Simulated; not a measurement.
# InH2+ (triplet): one geometry, many settings at distance In1–H2 = 1.553 Å, part 2 of 2

Gaussian basis; the settings change from run to run. Earlier steps stand in the parts before.

**7. BCCD on ROHF/def2-SVPD**

The input, in.yaml:

```yaml
crystal:
  periodic: [false, false, false]
  atoms:
    - {symbol: In, position_ang: [0.000000, 0.002073, -0.024702]}
    - {symbol: H, position_ang: [0.000000, 0.905032, 1.238814]}
    - {symbol: H, position_ang: [0.000000, -1.141220, 1.575116]}
basis:
  gaussian: {orbitals: def2-SVPD, point_charges: [{charge: -0.50, position_ang: [2.725, 0.624, 0.128]}]}
total_charge: 1
magnetization: {spin_polarized: false, initial_magnetization: 2}
correlation: {method: bccd, electrons: outside_noble_gas}
```

The run is started by

```sh
$ dft run in.yaml --threads 1 --pin off --events-out ev --progress --plain --max-ram 2393MiB
```

The log of the run:

```text
Functional definition: HF
  name "HF"
  cite "Fock, Z. Phys. 61, 126 (1930) doi:10.1007/BF01340294"
  parent pbe
  exchange = exact_x
  correlation = 0
584 factors; integrals over basis functions are off by at most 2.6e-4 eV
mean field evaluation 1: about -5171.9129 eV, gradient 5.9e0 eV
mean field evaluation 2: about -5171.9212 eV, gradient 5.9e0 eV
mean field evaluation 4: about -5172.4086 eV, gradient 1.2e0 eV
mean field evaluation 8: about -5172.4721 eV, gradient 3.0e-1 eV
mean field evaluation 16: about -5172.3160 eV, gradient 2.0e0 eV
mean field -5172.47476653 eV, -190.0849416407 hartree, gradient 9.8e-7 eV, S^2 2.000000; 0 other end points of the search recorded, 0 dependent functions left out
mean field evaluation 32: about -5172.6782 eV, gradient 2.8e-2 eV
9 core orbitals not correlated: weight in the atoms' cores, before any rotation towards them, 0.992 or more for the frozen orbitals, at most 0.006 for the correlated occupied ones
reference -5172.47476653 eV, -190.0849416407 hartree; 3, 1 occupied and 36, 38 virtual orbitals, 584 factors
second order -0.86856155 eV of doubles, -0.08467083 eV of singles
cycle   1  -1.20130879 eV  change   -2.5e-1 eV  update   5.2e-2
cycle   2  -1.33415232 eV  change   -1.3e-1 eV  update   3.0e-2
cycle   3  -1.35228616 eV  change   -1.8e-2 eV  update   1.6e-2
cycle   4  -1.35328968 eV  change   -1.0e-3 eV  update   5.2e-3
cycle   5  -1.35129294 eV  change    2.0e-3 eV  update   2.1e-3
cycle   6  -1.35164712 eV  change   -3.5e-4 eV  update   7.1e-4
cycle   7  -1.35174068 eV  change   -9.4e-5 eV  update   2.4e-4
cycle   8  -1.35170185 eV  change    3.9e-5 eV  update   7.7e-5
cycle   9  -1.35177096 eV  change   -6.9e-5 eV  update   2.6e-5
cycle  10  -1.35176839 eV  change    2.6e-6 eV  update   1.0e-5
cycle  11  -1.35176810 eV  change    2.9e-7 eV  update   3.7e-6
Total energy: -5173.82653463 eV, -190.1346182020 hartree
```

Wall time 0.93 s (1 thread of Arm Neoverse V2, shared host).

From the report: correlation -1.3518 eV; largest double amplitude 0.07.

**8. CASSCF(4,8)/def2-SVP**

The input, in.yaml:

```yaml
crystal:
  periodic: [false, false, false]
  atoms:
    - {symbol: In, position_ang: [0.000000, 0.002073, -0.024702]}
    - {symbol: H, position_ang: [0.000000, 0.905032, 1.238814]}
    - {symbol: H, position_ang: [0.000000, -1.141220, 1.575116]}
basis:
  gaussian: {orbitals: def2-SVP}
total_charge: 1
magnetization: {spin_polarized: false, initial_magnetization: 2}
correlation: {active_space: {window: {electrons: 4, orbitals: 8}, states: [{multiplicity: 3, weights: [1, 1, 0.5]}]}}
scf: {lower_state_search: light}
output: {forces: true}
```

Launched as before.

The log of the run:

```text
Functional definition: HF
  name "HF"
  cite "Fock, Z. Phys. 61, 126 (1930) doi:10.1007/BF01340294"
  parent pbe
  exchange = exact_x
  correlation = 0
784 factors; integrals over basis functions are off by at most 1.5e-7 eV
mean field evaluation 1: about -5169.1537 eV, gradient 5.8e0 eV
mean field evaluation 2: about -5169.1780 eV, gradient 5.8e0 eV
mean field evaluation 4: about -5169.6446 eV, gradient 1.2e0 eV
mean field evaluation 8: about -5169.7037 eV, gradient 2.5e-1 eV
mean field -5169.70538382 eV, -189.9831687033 hartree, gradient 2.3e-6 eV, S^2 2.000000; 0 other end points of the search recorded, 0 dependent functions left out
reference -5169.70538382 eV, -189.9831687033 hartree; 12, 10 occupied and 24, 26 virtual orbitals, 784 factors
state -5170.66413875 eV, -190.0184022969 hartree
state -5167.13295503 eV, -189.8886336889 hartree
state -5165.98726241 eV, -189.8465302615 hartree
the calculation of the forces begins
Total energy: -5168.31628999 eV, -189.9321204466 hartree
Atom 0 at     0.000000     0.002073    -0.024702 Å, force     0.000000    -2.013448    -3.629532 eV/Å
Atom 1 at     0.000000     0.905032     1.238814 Å, force    -0.000000     2.856327     3.132645 eV/Å
Atom 2 at     0.000000    -1.141220     1.575116 Å, force    -0.000000    -0.842878     0.496887 eV/Å
Dipole moment:    -0.000000    -0.082302     0.025279 e Å
```

Run time: 4.8 s. Hardware: 1 thread of Arm Neoverse V2, shared host.

From the report: 784 determinants; active occupations (of the averaged states) 1.82, 1.09, 0.55, 0.40, 0.11, 0.02, 0.00, 0.00.

**9. NEVPT4(SD)(2,3)/def2-mTZVP**

The input, in.yaml:

```yaml
crystal:
  periodic: [false, false, false]
  atoms:
    - {symbol: In, position_ang: [0.000000, 0.002073, -0.024702]}
    - {symbol: H, position_ang: [0.000000, 0.905032, 1.238814]}
    - {symbol: H, position_ang: [0.000000, -1.141220, 1.575116]}
basis:
  gaussian: {orbitals: def2-mTZVP}
total_charge: 1
magnetization: {spin_polarized: false, initial_magnetization: 2}
correlation: {method: fic_nevpt4_sd, electrons: outside_noble_gas, active_space: {window: {electrons: 2, orbitals: 3}}}
accuracy: high
scf: {lower_state_search: light}
```

Launched as before.

The log of the run:

```text
Functional definition: HF
  name "HF"
  cite "Fock, Z. Phys. 61, 126 (1930) doi:10.1007/BF01340294"
  parent pbe
  exchange = exact_x
  correlation = 0
893 factors; integrals over basis functions are off by at most 3.0e-9 eV
mean field evaluation 1: about -5169.1470 eV, gradient 5.7e0 eV
mean field evaluation 2: about -5169.1839 eV, gradient 5.7e0 eV
mean field evaluation 4: about -5169.6787 eV, gradient 1.2e0 eV
mean field evaluation 8: about -5169.7411 eV, gradient 2.8e-1 eV
mean field -5169.74250481 eV, -189.9845328746 hartree, gradient 6.7e-8 eV, S^2 2.000000; 0 other end points of the search recorded, 0 dependent functions left out
reference -5169.74250481 eV, -189.9845328746 hartree; 12, 10 occupied and 30, 32 virtual orbitals, 893 factors
state -5169.74250481 eV, -189.9845328746 hartree
state -5169.74250481 eV, -189.9845328746 hartree; corrected -5170.82195754 eV, -190.0242020305 hartree
WARN: 1 active orbitals are nearly empty or full. The corrections depend on them more than the energy does, and are more stable in an active space without them
Total energy: -5170.82195754 eV, -190.0242020305 hartree
```

It took 2.1 s on 1 thread of Arm Neoverse V2, shared host.

From the report: 5 determinants; active occupations 1.00, 1.00, 0.00. The report marks this result as in doubt.

**10. CCSDT on ROHF/def2-SVPD**

The input, in.yaml:

```yaml
crystal:
  periodic: [false, false, false]
  atoms:
    - {symbol: In, position_ang: [0.000000, 0.002073, -0.024702]}
    - {symbol: H, position_ang: [0.000000, 0.905032, 1.238814]}
    - {symbol: H, position_ang: [0.000000, -1.141220, 1.575116]}
basis:
  gaussian: {orbitals: def2-SVPD}
total_charge: 1
magnetization: {spin_polarized: false, initial_magnetization: 2}
correlation: {method: ccsdt, electrons: outside_noble_gas}
accuracy: high
scf: {lower_state_search: off}
```

The command is unchanged.

The log of the run:

```text
Functional definition: HF
  name "HF"
  cite "Fock, Z. Phys. 61, 126 (1930) doi:10.1007/BF01340294"
  parent pbe
  exchange = exact_x
  correlation = 0
these checks for a lower state are left out or cut short: stability, starts, cluster_reference, orbital_swaps, neighbouring_geometries, increment
1113 factors; integrals over basis functions are off by at most 3.0e-9 eV
mean field evaluation 1: about -5169.1507 eV, gradient 5.9e0 eV
mean field evaluation 2: about -5169.1694 eV, gradient 5.9e0 eV
mean field evaluation 4: about -5169.6581 eV, gradient 1.3e0 eV
mean field evaluation 8: about -5169.7203 eV, gradient 2.7e-1 eV
mean field evaluation 16: about -5169.7227 eV, gradient 1.1e-8 eV
mean field -5169.72268979 eV, -189.9838046858 hartree, gradient 2.8e-8 eV, S^2 2.000000; 0 other end points of the search recorded, 0 dependent functions left out
9 core orbitals not correlated: weight in the atoms' cores, before any rotation towards them, 0.992 or more for the frozen orbitals, at most 0.006 for the correlated occupied ones
reference -5169.72268979 eV, -189.9838046858 hartree; 3, 1 occupied and 36, 38 virtual orbitals, 1113 factors
second order -0.86955476 eV of doubles, -0.08369004 eV of singles
cycle   1  -1.17876626 eV  change   -2.2e-1 eV  update   5.2e-2
cycle   2  -1.33965082 eV  change   -1.6e-1 eV  update   3.0e-2
cycle   3  -1.37017637 eV  change   -3.1e-2 eV  update   1.4e-2
cycle   4  -1.37595316 eV  change   -5.8e-3 eV  update   4.7e-3
cycle   5  -1.37566567 eV  change    2.9e-4 eV  update   2.2e-3
cycle   6  -1.37620365 eV  change   -5.4e-4 eV  update   8.1e-4
cycle   7  -1.37676864 eV  change   -5.6e-4 eV  update   2.9e-4
cycle   8  -1.37677708 eV  change   -8.4e-6 eV  update   1.0e-4
cycle   9  -1.37674628 eV  change    3.1e-5 eV  update   3.4e-5
cycle  10  -1.37676918 eV  change   -2.3e-5 eV  update   1.1e-5
cycle  11  -1.37676884 eV  change    3.4e-7 eV  update   4.0e-6
cycle  12  -1.37676797 eV  change    8.7e-7 eV  update   1.4e-6
cycle  13  -1.37676724 eV  change    7.3e-7 eV  update   3.8e-7
cycle  14  -1.37676739 eV  change   -1.5e-7 eV  update   1.3e-7
cycle  15  -1.37676747 eV  change   -7.8e-8 eV  update   4.5e-8
cycle  16  -1.37676746 eV  change    4.1e-9 eV  update   1.9e-8
cycle  17  -1.37676745 eV  change    1.2e-8 eV  update   1.5e-8
cycle  18  -1.37676745 eV  change    3.3e-9 eV  update   7.0e-9
cycle  19  -1.37676745 eV  change    3.4e-9 eV  update   2.9e-9
cycle  20  -1.37676744 eV  change    1.0e-9 eV  update  9.6e-10
cycle  21  -1.37676744 eV  change   3.4e-10 eV  update  3.4e-10
Total energy: -5171.09945723 eV, -190.0343999562 hartree
Checks for a lower state left out: stability, starts, cluster_reference, orbital_swaps, neighbouring_geometries, increment
```

It took 6 s on 1 thread of Arm Neoverse V2, shared host.

From the report: correlation -1.3768 eV; T1 0.050; largest double amplitude 0.07.

**11. All runs side by side**

 † marks a result that the program doubts.

| level | correlated | functions | energy (eV) | time |
| --- | --- | --- | --- | --- |
| MRCISD+Q(relaxed)(2,5)/def2-SVP † | outside noble gas | 36 | -5171.0683 | 1.3 s |
| HF/def2-SVP (beside a point charge) |  | 36 | -5168.3047 | 0.48 s |
| HF/def2-TZVP |  | 62 | -5170.1090 | 0.27 s |
| CCSD on UHF/def2-mTZVP | valence | 42 | -5172.5738 | 2.6 s |
| CCSD(T) on ROHF/def2-TZVP | outside noble gas | 62 | -5171.3308 | 3.8 s |
| BCCD on ROHF/def2-SVPD (beside a point charge) | outside noble gas | 48 | -5173.8265 | 0.93 s |
| CASSCF(4,8)/def2-SVP (mean of several states) |  | 36 | -5168.3163 | 4.8 s |
| NEVPT4(SD)(2,3)/def2-mTZVP † | outside noble gas | 42 | -5170.8220 | 2.1 s |
| CCSDT on ROHF/def2-SVPD | outside noble gas | 48 | -5171.0995 | 6 s |

**12. Results**

This closing draws on all 2 parts.

```
quantity                         value
    runs                             9
quickest          HF/def2-TZVP, 0.27 s
 slowest  CCSDT on ROHF/def2-SVPD, 6 s
```

In words: Total energies in different bases, with other cores or another treatment of relativity can't be set against each other. CCSDT on ROHF/def2-SVPD took 22 times as long as HF/def2-TZVP; the jobs differ in more than the method.
